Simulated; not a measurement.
# Na4TmSb: a trial structure relaxed, part 2 of 3

The task: take a trial cell of Na4TmSb to zero force and stress.

DFT PBE, scalar-relativistic, plane waves, PAW; 4f electrons in the core of a trivalent norm-conserving potential. Earlier steps stand in the parts before.

## 3. Rough relaxation on the coarse mesh

input.yaml reads:

```yaml
crystal:
  lattice:
    - [4.45809817, 0.0, 0.0]
    - [0.0, 4.45809817, 0.0]
    - [0.0, 0.0, 6.43515549]
  atoms:
    - { symbol: Na, position: [0.5, 0.0, 0.26573801] }
    - { symbol: Na, position: [0.5, 0.0, 0.73426199] }
    - { symbol: Na, position: [0.0, 0.5, 0.73426199] }
    - { symbol: Na, position: [0.0, 0.5, 0.26573801] }
    - { symbol: Tm, position: [0.0, 0.0, 0.5] }
    - { symbol: Sb, position: [0.5, 0.5, 0.0] }
basis:
  ecutwfc: 690
kpoints:
  mp_grid: { grid: [4, 4, 4] }
hamiltonian:
  xc: pbe
  pseudopotentials:
    kind: paw
    paw: { Tm: "pseudopotentials/pbe/nc/lanthanide_3plus/Tm.nc.paw" }
scf:
  occupations: { method: gaussian, width: 0.1 }
  lower_state_search: "off"
output:
  forces: true
  stress: true
  eigenvalues: true
relax:
  adjacent_minimum: "off"
  f_tol: 0.04
  max_steps: 70
  cell: { stress_tol: 0.4 }
```

Command:

```sh
$ dft run input.yaml --threads 1 --pin off --max-ram 2560MiB --backend cpu --events-out ev --progress --plain --runs-dir out
```

Log:

```text
Warning: RAYON_NUM_THREADS=1 ignored (pool sized by the plan → 1); use --threads N
Tm: read from a norm-conserving record beside PAW files; such a site has no one-centre terms, and under a hybrid no exact exchange with its core (scaled_semilocal), whatever hamiltonian.pseudopotentials.frozen_core_exchange says
Engine: dft, aarch64-unknown-linux-gnu
Pseudopotentials: kind: paw
Pseudopotential: Na, paw, valence charge 9, recommended cutoff 420 eV (normal), Na.paw
Pseudopotential: Tm, nc, valence charge 11, recommended cutoff 680.284656 eV (normal), <dir>
Pseudopotential: Sb, paw, valence charge 15, recommended cutoff 420 eV (normal), Sb.paw
Functional definition: PBE
  parameter kappa = 0.804
  parameter beta = 0.06672455060314922
  exchange = pbe_x(kappa = kappa, mu = beta*pi^2/3)
  correlation = pbe_c(beta = beta)
Crystal: 6 atoms, lattice volume = 127.896 Å³
Basis set: ecut = 690 eV, 5295 PW (Γ), exchange–correlation on 80×80×120 points (8 copies of the dense FFT grid, shifted against one another)
Bands: 38, of which v1, the nominal top of the filled ones, is band 31 counted from 1 (30 counted from 0)
Symmetry: 16 space group operations
Space group: P4/mmm (ITA 123), of the structure as read, at distance tolerance 5.0e-5 Å
k-points: 18 of 64
Non-local potential: Na, projectors of the file, l = 0: 3, l = 1: 2, l = 2: 1
Non-local potential: Tm, projectors of the file, l = 0: 2, l = 1: 2, l = 2: 2, l = 3: 1
Non-local potential: Sb, projectors of the file, l = 0: 2, l = 1: 2, l = 2: 2, l = 3: 2
PAW form: soft (Blöchl's): semilocal exchange-correlation on the pseudo side does not see the compensation charge
PAW one-centre angular grid: Na, 110 points (default); XC on 64 Gauss nodes
PAW one-centre angular grid: Sb, 590 points (default); XC on 64 Gauss nodes
Initial density: superposition of atomic densities (chi_scale 0.1, normalization cell, long waves kept (reshape's long-wave potential 0.02 eV rms))
Initial wavefunctions: pseudopotential atomic-orbital guess
Functional: x = pbe(κ = 0.804, μ = 0.2195149727645171), c = pbe(β = 0.06672455060314922)
SCF iter   1: F=—  HF=-13674.006217 eV  |F-HF|=—  |Δ(HF+E_count)|=         —  Δρ=6.18e-2  dr2=2.66e1  ethr=3.10e-3  ⟨swp⟩=6.7  Hψ=2686  notcnv=0
preconditioner: auto → Kerker (q_TF=auto, 2.418 Å⁻¹)  [metal: Δε(μ)=0.052 eV  Ē_g=4.029 eV  σ=0.100 eV  W_gap=0.28  n_scr=36 (ndim 8)  ℏωp=11.4 eV  f_vac=0.000  D(μ)=4.92/eV (n_scr^D=36)]
SCF iter   2: F=—  HF=-13671.012161 eV  |F-HF|=—  |Δ(HF+E_count)|=    2.99e0  Δρ=2.13e-2  dr2=2.00e0  ethr=3.10e-3  ⟨swp⟩=3.0  Hψ=1417  notcnv=0  defer=25
preconditioner: auto → Resta (q_TF=auto, 2.418 Å⁻¹)  ε∞=7.5  [insulator: Δε(μ)=0.106 eV  Ē_g=4.453 eV  σ=0.100 eV  W_gap=0.51  n_scr=36 (ndim 8)  ℏωp=11.4 eV  f_vac=0.000  D(μ)=2.83/eV (n_scr^D=20)  ε∞_Penn≈7.5]
SCF iter   3: F=—  HF=-13670.670780 eV  |F-HF|=—  |Δ(HF+E_count)|=   3.41e-1  Δρ=8.61e-3  dr2=2.16e-1  ethr=3.10e-3  ⟨swp⟩=2.2  Hψ=919  notcnv=0  defer=22
SCF iter   4: F=—  HF=-13670.637371 eV  |F-HF|=—  |Δ(HF+E_count)|=   3.34e-2  Δρ=2.98e-3  dr2=1.48e-2  ethr=3.48e-4  ⟨swp⟩=2.0  Hψ=864  notcnv=0  defer=22
SCF iter   5: F=—  HF=-13670.638054 eV  |F-HF|=—  |Δ(HF+E_count)|=   6.84e-4  Δρ=1.05e-3  dr2=1.85e-3  ethr=2.38e-5  ⟨swp⟩=2.7  Hψ=1276  notcnv=0  defer=22
SCF iter   6: F=—  HF=-13670.637775 eV  |F-HF|=—  |Δ(HF+E_count)|=   2.80e-4  Δρ=3.14e-4  dr2=1.96e-4  ethr=2.98e-6  ⟨swp⟩=2.0  Hψ=1176  notcnv=0  defer=22
SCF iter   7: F=—  HF=-13670.637846 eV  |F-HF|=—  |Δ(HF+E_count)|=   7.13e-5  Δρ=1.32e-4  dr2=3.51e-5  ethr=3.17e-7  ⟨swp⟩=2.0  Hψ=773  notcnv=0  defer=22
SCF iter   8: F=—  HF=-13670.637887 eV  |F-HF|=—  |Δ(HF+E_count)|=   4.11e-5  Δρ=5.43e-5  dr2=8.02e-6  ethr=5.66e-8  ⟨swp⟩=2.0  Hψ=1157  notcnv=0  defer=22
SCF iter   9: F=—  HF=-13670.637887 eV  |F-HF|=—  |Δ(HF+E_count)|=   1.96e-7  Δρ=1.14e-5  dr2=3.87e-7  ethr=1.29e-8  ⟨swp⟩=1.9  Hψ=706  notcnv=0  defer=22
SCF iter  10: F=-13670.637887 eV  HF=-13670.637887 eV  |F-HF|=5.70e-9  |Δ(HF+E_count)|=   1.46e-8  Δρ=2.71e-6  dr2=1.18e-8  ethr=1.61e-10  ⟨swp⟩=10.9  Hψ=2842  notcnv=0
SCF 1 converged in 10 iterations: F = -13670.637887 eV  dr2 = 1.18e-8
relax step   1: F+E_penalty+E_count = -13670.63788681 eV  Δ(F+E_penalty+E_count) = +0.000e0 eV  max|allowed force component| = 1.473e0 eV/Å  Δτ_max = 0.0000 Å  P = +22.507 GPa  Ω = 127.896 Å³  (10 SCF iters, dr2 threshold 1.00e-7 eV, accepted)
Crystal: 6 atoms, lattice volume = 147.204 Å³
Basis set: ecut = 690 eV, 6065 PW (Γ), exchange–correlation on 80×80×120 points (8 copies of the dense FFT grid, shifted against one another)
Initial density: handed on by an earlier stage of this run
Initial wavefunctions: those handed on with the density
iter 1 solved again at ethr=2.00e-3 eV; its pass at ethr=3.10e-3 eV (dr2=1.24e0 eV) is discarded
SCF iter   1: F=—  HF=-13673.387906 eV  |F-HF|=—  |Δ(HF+E_count)|=         —  Δρ=1.19e-2  dr2=1.25e0  ethr=2.00e-3  ⟨swp⟩=1.0  Hψ=3683  notcnv=0
preconditioner: auto → LDOS  [metal: Δε(μ)=0.018 eV  Ē_g=4.614 eV  σ=0.100 eV  W_gap=0.10  n_scr=36 (ndim 8)  ℏωp=10.6 eV  f_vac=0.010  D(μ)=7.90/eV (n_scr^D=74)  β→1.0]
SCF iter   2: F=—  HF=-13673.108093 eV  |F-HF|=—  |Δ(HF+E_count)|=   2.80e-1  Δρ=6.01e-3  dr2=5.64e-2  ethr=2.00e-3  ⟨swp⟩=2.6  Hψ=883  notcnv=0
SCF iter   3: F=—  HF=-13673.157024 eV  |F-HF|=—  |Δ(HF+E_count)|=   4.89e-2  Δρ=3.23e-3  dr2=2.06e-2  ethr=9.10e-5  ⟨swp⟩=2.0  Hψ=1402  notcnv=0  defer=20
SCF iter   4: F=—  HF=-13673.160170 eV  |F-HF|=—  |Δ(HF+E_count)|=   3.15e-3  Δρ=2.12e-3  dr2=5.67e-3  ethr=3.31e-5  ⟨swp⟩=2.1  Hψ=1140  notcnv=0  defer=20
SCF iter   5: F=—  HF=-13673.160707 eV  |F-HF|=—  |Δ(HF+E_count)|=   5.37e-4  Δρ=1.24e-3  dr2=2.09e-3  ethr=9.15e-6  ⟨swp⟩=2.0  Hψ=1135  notcnv=0  defer=20
SCF iter   6: F=—  HF=-13673.160297 eV  |F-HF|=—  |Δ(HF+E_count)|=   4.10e-4  Δρ=6.47e-4  dr2=4.73e-4  ethr=3.38e-6  ⟨swp⟩=3.0  Hψ=1250  notcnv=0  defer=20
SCF iter   7: F=—  HF=-13673.160410 eV  |F-HF|=—  |Δ(HF+E_count)|=   1.12e-4  Δρ=2.54e-4  dr2=7.16e-5  ethr=7.62e-7  ⟨swp⟩=2.0  Hψ=1228  notcnv=0  defer=20
SCF iter   8: F=—  HF=-13673.160398 eV  |F-HF|=—  |Δ(HF+E_count)|=   1.16e-5  Δρ=1.54e-4  dr2=2.13e-5  ethr=1.16e-7  ⟨swp⟩=2.0  Hψ=1135  notcnv=0  defer=20
SCF iter   9: F=—  HF=-13673.160417 eV  |F-HF|=—  |Δ(HF+E_count)|=   1.89e-5  Δρ=6.93e-5  dr2=3.91e-6  ethr=3.44e-8  ⟨swp⟩=2.0  Hψ=1135  notcnv=0  defer=20
SCF iter  10: F=-13673.160424 eV  HF=-13673.160424 eV  |F-HF|=6.29e-7  |Δ(HF+E_count)|=   6.58e-6  Δρ=2.02e-5  dr2=3.08e-7  ethr=9.68e-10  ⟨swp⟩=7.9  Hψ=3365  notcnv=0
SCF 2 converged in 10 iterations: F = -13673.160424 eV  dr2 = 3.08e-7
relax step   2: F+E_penalty+E_count = -13673.16042413 eV  Δ(F+E_penalty+E_count) = -2.523e0 eV  max|allowed force component| = 9.144e-1 eV/Å  Δτ_max = 0.0923 Å  P = +12.939 GPa  Ω = 147.204 Å³  energy of the carried Pulay correction = -8.794e-3 eV  (10 SCF iters, dr2 threshold 6.00e-7 eV, accepted)
Crystal: 6 atoms, lattice volume = 168.374 Å³
Basis set: ecut = 690 eV, 6931 PW (Γ), exchange–correlation on 80×80×120 points (8 copies of the dense FFT grid, shifted against one another)
iter 1 solved again at ethr=1.56e-3 eV; its pass at ethr=3.10e-3 eV (dr2=9.65e-1 eV) is discarded
SCF iter   1: F=—  HF=-13674.900250 eV  |F-HF|=—  |Δ(HF+E_count)|=         —  Δρ=1.01e-2  dr2=9.70e-1  ethr=1.56e-3  ⟨swp⟩=1.0  Hψ=3611  notcnv=0
preconditioner: auto → LDOS  [metal: Δε(μ)=0.026 eV  Ē_g=4.370 eV  σ=0.100 eV  W_gap=0.14  n_scr=36 (ndim 8)  ℏωp=9.9 eV  f_vac=0.014  D(μ)=10.97/eV (n_scr^D=122)  β→1.0]
SCF iter   2: F=—  HF=-13674.682292 eV  |F-HF|=—  |Δ(HF+E_count)|=   2.18e-1  Δρ=5.20e-3  dr2=1.05e-1  ethr=1.56e-3  ⟨swp⟩=2.4  Hψ=864  notcnv=0
SCF iter   3: F=—  HF=-13674.719041 eV  |F-HF|=—  |Δ(HF+E_count)|=   3.67e-2  Δρ=2.85e-3  dr2=2.40e-2  ethr=1.70e-4  ⟨swp⟩=2.0  Hψ=1017  notcnv=0  defer=22
SCF iter   4: F=—  HF=-13674.720662 eV  |F-HF|=—  |Δ(HF+E_count)|=   1.62e-3  Δρ=2.01e-3  dr2=7.84e-3  ethr=3.86e-5  ⟨swp⟩=2.9  Hψ=1174  notcnv=0  defer=22
SCF iter   5: F=—  HF=-13674.721420 eV  |F-HF|=—  |Δ(HF+E_count)|=   7.57e-4  Δρ=1.43e-3  dr2=3.44e-3  ethr=1.27e-5  ⟨swp⟩=2.3  Hψ=1147  notcnv=0  defer=22
SCF iter   6: F=—  HF=-13674.720429 eV  |F-HF|=—  |Δ(HF+E_count)|=   9.91e-4  Δρ=7.77e-4  dr2=9.89e-4  ethr=5.55e-6  ⟨swp⟩=2.0  Hψ=979  notcnv=0  defer=22
SCF iter   7: F=—  HF=-13674.720521 eV  |F-HF|=—  |Δ(HF+E_count)|=   9.21e-5  Δρ=2.53e-4  dr2=1.21e-4  ethr=1.59e-6  ⟨swp⟩=2.0  Hψ=1235  notcnv=0  defer=22
SCF iter   8: F=—  HF=-13674.720111 eV  |F-HF|=—  |Δ(HF+E_count)|=   4.10e-4  Δρ=1.50e-4  dr2=2.37e-5  ethr=1.95e-7  ⟨swp⟩=2.0  Hψ=1146  notcnv=0  defer=21
SCF iter   9: F=—  HF=-13674.720135 eV  |F-HF|=—  |Δ(HF+E_count)|=   2.40e-5  Δρ=7.06e-5  dr2=5.22e-6  ethr=3.83e-8  ⟨swp⟩=2.0  Hψ=1140  notcnv=0  defer=21
SCF iter  10: F=—  HF=-13674.720145 eV  |F-HF|=—  |Δ(HF+E_count)|=   9.99e-6  Δρ=2.47e-5  dr2=6.14e-7  ethr=8.41e-9  ⟨swp⟩=2.1  Hψ=1078  notcnv=0  defer=21
SCF iter  11: F=-13674.720147 eV  HF=-13674.720147 eV  |F-HF|=1.31e-7  |Δ(HF+E_count)|=   1.39e-6  Δρ=7.24e-6  dr2=6.19e-8  ethr=9.68e-10  ⟨swp⟩=9.7  Hψ=2828  notcnv=0
SCF 3 converged in 11 iterations: F = -13674.720147 eV  dr2 = 6.19e-8
relax step   3: F+E_penalty+E_count = -13674.72014680 eV  Δ(F+E_penalty+E_count) = -1.560e0 eV  max|allowed force component| = 4.947e-1 eV/Å  Δτ_max = 0.1014 Å  P = +6.802 GPa  Ω = 168.374 Å³  energy of the carried Pulay correction = -1.713e-2 eV  (11 SCF iters, dr2 threshold 6.00e-7 eV, accepted)
[... from here on, the SCF cycles and remarks between the steps are left out ...]
relax step   4: F+E_penalty+E_count = -13675.52368245 eV  Δ(F+E_penalty+E_count) = -8.035e-1 eV  max|allowed force component| = 2.027e-1 eV/Å  Δτ_max = 0.0986 Å  P = +2.794 GPa  Ω = 191.272 Å³  energy of the carried Pulay correction = -2.493e-2 eV  (10 SCF iters, dr2 threshold 6.00e-7 eV, accepted)
relax step   5: F+E_penalty+E_count = -13675.76437145 eV  Δ(F+E_penalty+E_count) = -2.407e-1 eV  max|allowed force component| = 5.391e-2 eV/Å  Δτ_max = 0.0728 Å  P = +0.776 GPa  Ω = 209.255 Å³  energy of the carried Pulay correction = -3.033e-2 eV  (9 SCF iters, dr2 threshold 6.00e-7 eV, accepted)
relax step   6: F+E_penalty+E_count = -13675.81219880 eV  Δ(F+E_penalty+E_count) = -4.783e-2 eV  max|allowed force component| = 2.724e-3 eV/Å  Δτ_max = 0.0401 Å  P = +0.029 GPa  Ω = 218.258 Å³  energy of the carried Pulay correction = -3.284e-2 eV  (9 SCF iters, dr2 threshold 6.00e-7 eV, accepted)
relax step   7: F+E_penalty+E_count = -13675.84549356 eV  Δ(F+E_penalty+E_count) = -3.329e-2 eV  max|allowed force component| = 3.118e-3 eV/Å  Δτ_max = 0.0223 Å  P = +0.128 GPa  Ω = 217.346 Å³  energy of the carried Pulay correction = -3.259e-2 eV  (8 SCF iters, dr2 threshold 6.00e-7 eV, accepted)
relax step   8: F+E_penalty+E_count = -13675.85030257 eV  Δ(F+E_penalty+E_count) = -4.809e-3 eV  max|allowed force component| = 5.993e-3 eV/Å  Δτ_max = 0.0186 Å  P = +0.044 GPa  Ω = 218.540 Å³  energy of the carried Pulay correction = -3.291e-2 eV  (10 SCF iters, accepted)
relax step   9: F+E_penalty+E_count = -13676.21513990 eV  Δ(F+E_penalty+E_count) = -3.648e-1 eV  max|allowed force component| = 5.304e-3 eV/Å  Δτ_max = 0.0000 Å  P = +1.158 GPa  Ω = 218.540 Å³  stress off target by 1.68e0 GPa  SCF on the basis re-selected at this cell (its energy is not comparable with the rows above)  (8 SCF iters)
relax step  10: F+E_penalty+E_count = -13676.28333855 eV  Δ(F+E_penalty+E_count) = -6.820e-2 eV  max|allowed force component| = 1.126e-2 eV/Å  Δτ_max = 0.0234 Å  P = +0.498 GPa  Ω = 228.732 Å³  energy of the carried Pulay correction = -3.434e-3 eV  (8 SCF iters, dr2 threshold 6.00e-7 eV, accepted)
relax step  11: F+E_penalty+E_count = -13676.30799486 eV  Δ(F+E_penalty+E_count) = -2.466e-2 eV  max|allowed force component| = 2.237e-2 eV/Å  Δτ_max = 0.0367 Å  P = +0.141 GPa  Ω = 236.684 Å³  energy of the carried Pulay correction = -7.075e-3 eV  (8 SCF iters, dr2 threshold 6.00e-7 eV, accepted)
relax step  12: F+E_penalty+E_count = -13676.30864160 eV  Δ(F+E_penalty+E_count) = -6.467e-4 eV  max|allowed force component| = 2.689e-2 eV/Å  Δτ_max = 0.0047 Å  P = -0.063 GPa  Ω = 239.385 Å³  energy of the carried Pulay correction = -8.542e-3 eV  (9 SCF iters, accepted)
Basis set: ecut = 690 eV, 9859 PW (Γ), exchange–correlation on 90×90×160 points (8 copies of the dense FFT grid, shifted against one another)
iter 1 solved again at ethr=4.35e-7 eV; its pass at ethr=3.10e-3 eV (dr2=2.69e-4 eV) is discarded
SCF iter   1: F=—  HF=-13676.320981 eV  |F-HF|=—  |Δ(HF+E_count)|=         —  Δρ=3.46e-4  dr2=1.77e-5  ethr=4.35e-7  ⟨swp⟩=3.2  Hψ=4147  notcnv=0
preconditioner: auto → LDOS  [metal: Δε(μ)=0.018 eV  Ē_g=3.450 eV  σ=0.100 eV  W_gap=0.10  n_scr=38 (ndim 8)  ℏωp=8.3 eV  f_vac=0.040  D(μ)=7.94/eV (n_scr^D=54)  β→1.0]
SCF iter   2: F=—  HF=-13676.321948 eV  |F-HF|=—  |Δ(HF+E_count)|=   9.68e-4  Δρ=2.00e-5  dr2=4.37e-7  ethr=2.85e-8  ⟨swp⟩=2.0  Hψ=1265  notcnv=0
SCF iter   3: F=—  HF=-13676.321909 eV  |F-HF|=—  |Δ(HF+E_count)|=   3.93e-5  Δρ=3.58e-6  dr2=5.51e-8  ethr=7.04e-10  ⟨swp⟩=2.0  Hψ=1159  notcnv=0
SCF iter   4: F=—  HF=-13676.321909 eV  |F-HF|=—  |Δ(HF+E_count)|=   3.71e-9  Δρ=1.47e-6  dr2=4.69e-9  ethr=8.89e-11  ⟨swp⟩=2.0  Hψ=1095  notcnv=0
SCF iter   5: F=-13676.321909 eV  HF=-13676.321909 eV  |F-HF|=6.29e-10  |Δ(HF+E_count)|=   2.10e-9  Δρ=4.65e-7  dr2=4.88e-10  ethr=6.19e-12  ⟨swp⟩=6.7  Hψ=2361  notcnv=0
SCF 13 converged in 5 iterations: F = -13676.321909 eV  dr2 = 4.88e-10
relax step  13: F+E_penalty+E_count = -13676.32190883 eV  Δ(F+E_penalty+E_count) = -1.327e-2 eV  max|allowed force component| = 2.691e-2 eV/Å  Δτ_max = 0.0000 Å  P = -0.042 GPa  Ω = 239.385 Å³  stress off target by 5.50e-2 GPa  SCF on the basis re-selected at this cell (its energy is not comparable with the rows above)  (5 SCF iters)
basis re-selected at this cell: Δ(F+E_penalty+E_count) = -1.327e-2 eV, ΔP = +0.021 GPa vs the last step (what re-selecting the basis moved, of the pressure what is left beyond the Pulay correction that the steps carried, after the strain that the cell walked since its last selection, with what the two solves' SCF thresholds leave and, on support functions, any second-order correction that the steps lacked; it is no measure of the basis error at this ecutwfc). The dense FFT grid was sized anew with the basis: this SCF ran on 45×45×80 points, the steps before it on 45×45×75, so part of this shift can come from that change (see relax.cell in the input reference). This SCF's stress stands 5.50e-2 GPa from its target on what of the cell is left free (relax.cell.stress_tol is 4.00e-1 GPa) and its largest allowed force component is 2.69e-2 eV/Å (relax.f_tol is 4.00e-2 eV/Å): within both
SCF converged after 5 iterations
Free energy (F): -13676.321909 eV
Harris-Foulkes:  -13676.321909 eV  (|F-HF|=6.29e-10)
Internal energy: -13676.282206 eV  (E = F + TS)
E sigma→0 (E₀):  -13676.302057 eV
Entropy (-TS):   -0.039703 eV (-6.617 meV/atom)
Fermi energy:    3.052421 eV
--- Per-component energies (eV) ---
  E_band       = -1398.928273
  E_kinetic    = 993.503436
  E_local      = -9491.992754  (includes V_loc(G=0)·N_el)
  E_nonlocal   = 806.241858
  E_hartree    = 3724.233500
  E_xc         = -605.495348
  E_vxc        = -499.582516  (∫ρ·V_xc dr)
  E_paw        = -5628.880384  (= ΣΔE_a)
  E_vpaw       = -655.565620  (= ΣTr[D̂ρ^β])
  E_aug_tail   = 0.000008  (compensation charges beyond the density's cutoff)
  E_ewald      = -3473.892522
  E_smearing   = -0.039703  (= −TS)
  E_closure    = 0.000000  (closes the sum)
  Σ components = -13676.321909   (vs F -13676.321909, Δ=0.00e0)
--- Forces (eV/Å), atoms counted from 1 ---
  atom   1  Na     0.00000000     0.00000000    -0.02690538
  atom   2  Na     0.00000000     0.00000000     0.02690538
  atom   3  Na     0.00000000     0.00000000     0.02690538
  atom   4  Na     0.00000000     0.00000000    -0.02690538
  atom   5  Tm     0.00000000     0.00000000     0.00000000
  atom   6  Sb     0.00000000     0.00000000     0.00000000
  max |Σ_I F_I| component: 3.98e-29 eV/Å
--- Stress (GPa, compression-positive) ---
       -0.055016      -0.000000       0.000000
       -0.000000      -0.055016       0.000000
        0.000000       0.000000      -0.015321
  P = ⅓ Tr σ = -0.0418 GPa (-0.418 kbar)
--- Band table (eV; the first three rows and the last of 18) ---
  k-point 0: bands = ["-52.0881", "-49.3647", "-49.3639", "-49.3626", "-49.3617", "-24.7643", "-24.7562", "-24.7562", "-24.7315", "-24.7211", "-24.7211", "-24.6529", "-24.6384", "-21.3205", "-21.3205", "-21.3181", "-21.3181", "-21.2987", "-21.2899", "-21.2774", "-21.2719", "-21.2602", "-21.2602", "-21.2559", "-21.2559", "-5.2604", "-0.1149", "0.7961", "2.4753", "2.4753", "3.0114", "3.0316", "3.7638", "3.7638", "3.7908", "4.4140", "4.9516", "6.2011"]
  k-point 1: bands = ["-52.0881", "-49.3647", "-49.3639", "-49.3626", "-49.3617", "-24.7642", "-24.7562", "-24.7562", "-24.7315", "-24.7211", "-24.7211", "-24.6529", "-24.6384", "-21.3205", "-21.3205", "-21.3181", "-21.3181", "-21.2986", "-21.2899", "-21.2775", "-21.2720", "-21.2602", "-21.2602", "-21.2559", "-21.2559", "-5.2593", "-0.2668", "1.1798", "2.4669", "2.4669", "2.7896", "3.0344", "3.4653", "3.8027", "3.8027", "4.4143", "5.1096", "6.0321"]
  k-point 2: bands = ["-52.0881", "-49.3647", "-49.3639", "-49.3626", "-49.3617", "-24.7642", "-24.7562", "-24.7562", "-24.7315", "-24.7211", "-24.7211", "-24.6529", "-24.6384", "-21.3206", "-21.3206", "-21.3181", "-21.3181", "-21.2985", "-21.2899", "-21.2776", "-21.2720", "-21.2602", "-21.2602", "-21.2559", "-21.2559", "-5.2583", "-0.3733", "1.8012", "2.1692", "2.4587", "2.4587", "3.0373", "3.3698", "3.8435", "3.8435", "4.4145", "5.1098", "5.8893"]
  k-point 17: bands = ["-52.0880", "-49.3636", "-49.3636", "-49.3628", "-49.3628", "-24.7639", "-24.7588", "-24.7588", "-24.7312", "-24.7203", "-24.7203", "-24.6523", "-24.6387", "-21.3333", "-21.3313", "-21.3025", "-21.3008", "-21.2947", "-21.2947", "-21.2817", "-21.2773", "-21.2740", "-21.2740", "-21.2455", "-21.2448", "-4.9416", "1.1956", "1.1956", "1.6999", "1.8293", "3.2364", "3.2364", "3.2615", "3.2615", "3.3261", "3.3754", "4.2867", "4.6128"]
--- Relaxed structure (11 steps of the walk, 11 accepted, 2 SCFs on fresh bases) ---
  F+E_penalty+E_count = -13676.32190883 eV   max|allowed force component| = 2.691e-2 eV/Å   (the final SCF, on the basis selected at the relaxed cell)
  cell:  # Å, volume = 239.3851 Å³
    - [5.087173184569633, 3.962114029876908e-33, 0.0]
    - [3.962114029876908e-33, 5.087173184569633, 0.0]
    - [0.0, 0.0, 9.250048522785088]
  atoms:
    - { symbol: Na, position: [0.5, -2.573479637848622e-36, 0.187816299364863] }
    - { symbol: Na, position: [0.5, 9.57671930805989e-36, 0.8121837006351368] }
    - { symbol: Na, position: [-1.5539316938922453e-35, 0.5, 0.8121837006351368] }
    - { symbol: Na, position: [-4.861485851389583e-35, 0.5, 0.187816299364863] }
    - { symbol: Tm, position: [3.9727212988647875e-35, -2.235974111573456e-36, 0.49999999999999994] }
    - { symbol: Sb, position: [0.5, 0.5, -4.942112708179714e-19] }
```

Wall time 3.3 min (1 thread of Arm Neoverse V1, shared host); peak memory 0.65 GiB.

Step by step:

| step | E - E(step 1) (eV/cell) | largest force component (eV/Å) | pressure (GPa) | volume (Å³) |
| --- | --- | --- | --- | --- |
| 1 | 0.0000 | 1.4727 | 22.51 | 127.90 |
| 2 | -2.5225 | 0.9144 | 12.94 | 147.20 |
| 3 | -4.0823 | 0.4947 | 6.80 | 168.37 |
| 4 | -4.8858 | 0.2027 | 2.79 | 191.27 |
| 5 | -5.1265 | 0.0539 | 0.78 | 209.25 |
| 6 | -5.1743 | 0.0027 | 0.03 | 218.26 |
| 7 | -5.2076 | 0.0031 | 0.13 | 217.35 |
| 8 | -5.2124 | 0.0060 | 0.04 | 218.54 |
| 9 | -5.5773 | 0.0053 | 1.16 | 218.54 |
| 10 | -5.6455 | 0.0113 | 0.50 | 228.73 |
| 11 | -5.6701 | 0.0224 | 0.14 | 236.68 |
| 12 | -5.6708 | 0.0269 | -0.06 | 239.39 |
| 13 | -5.6840 | 0.0269 | -0.04 | 239.39 |

Step 1 is the start. Steps 9, 13 each repeat the geometry before them on a plane-wave basis chosen anew, so the energy can jump there without any move.

|  | before | after | change |
| --- | --- | --- | --- |
| a (Å) | 4.458 | 5.087 | +14.1 % |
| b (Å) | 4.458 | 5.087 | +14.1 % |
| c (Å) | 6.435 | 9.250 | +43.7 % |
| volume (Å³/atom) | 21.32 | 39.90 | +87.2 % |
| shortest distance (Å) | 2.691 | 3.080 | +14.5 % |
| space group (0.01 Å) | P4/mmm | P4/mmm | same |

The run keeps the 16 symmetry operations of the start, so it could not have lowered the symmetry.

(Part 2 of 3 ends here.)
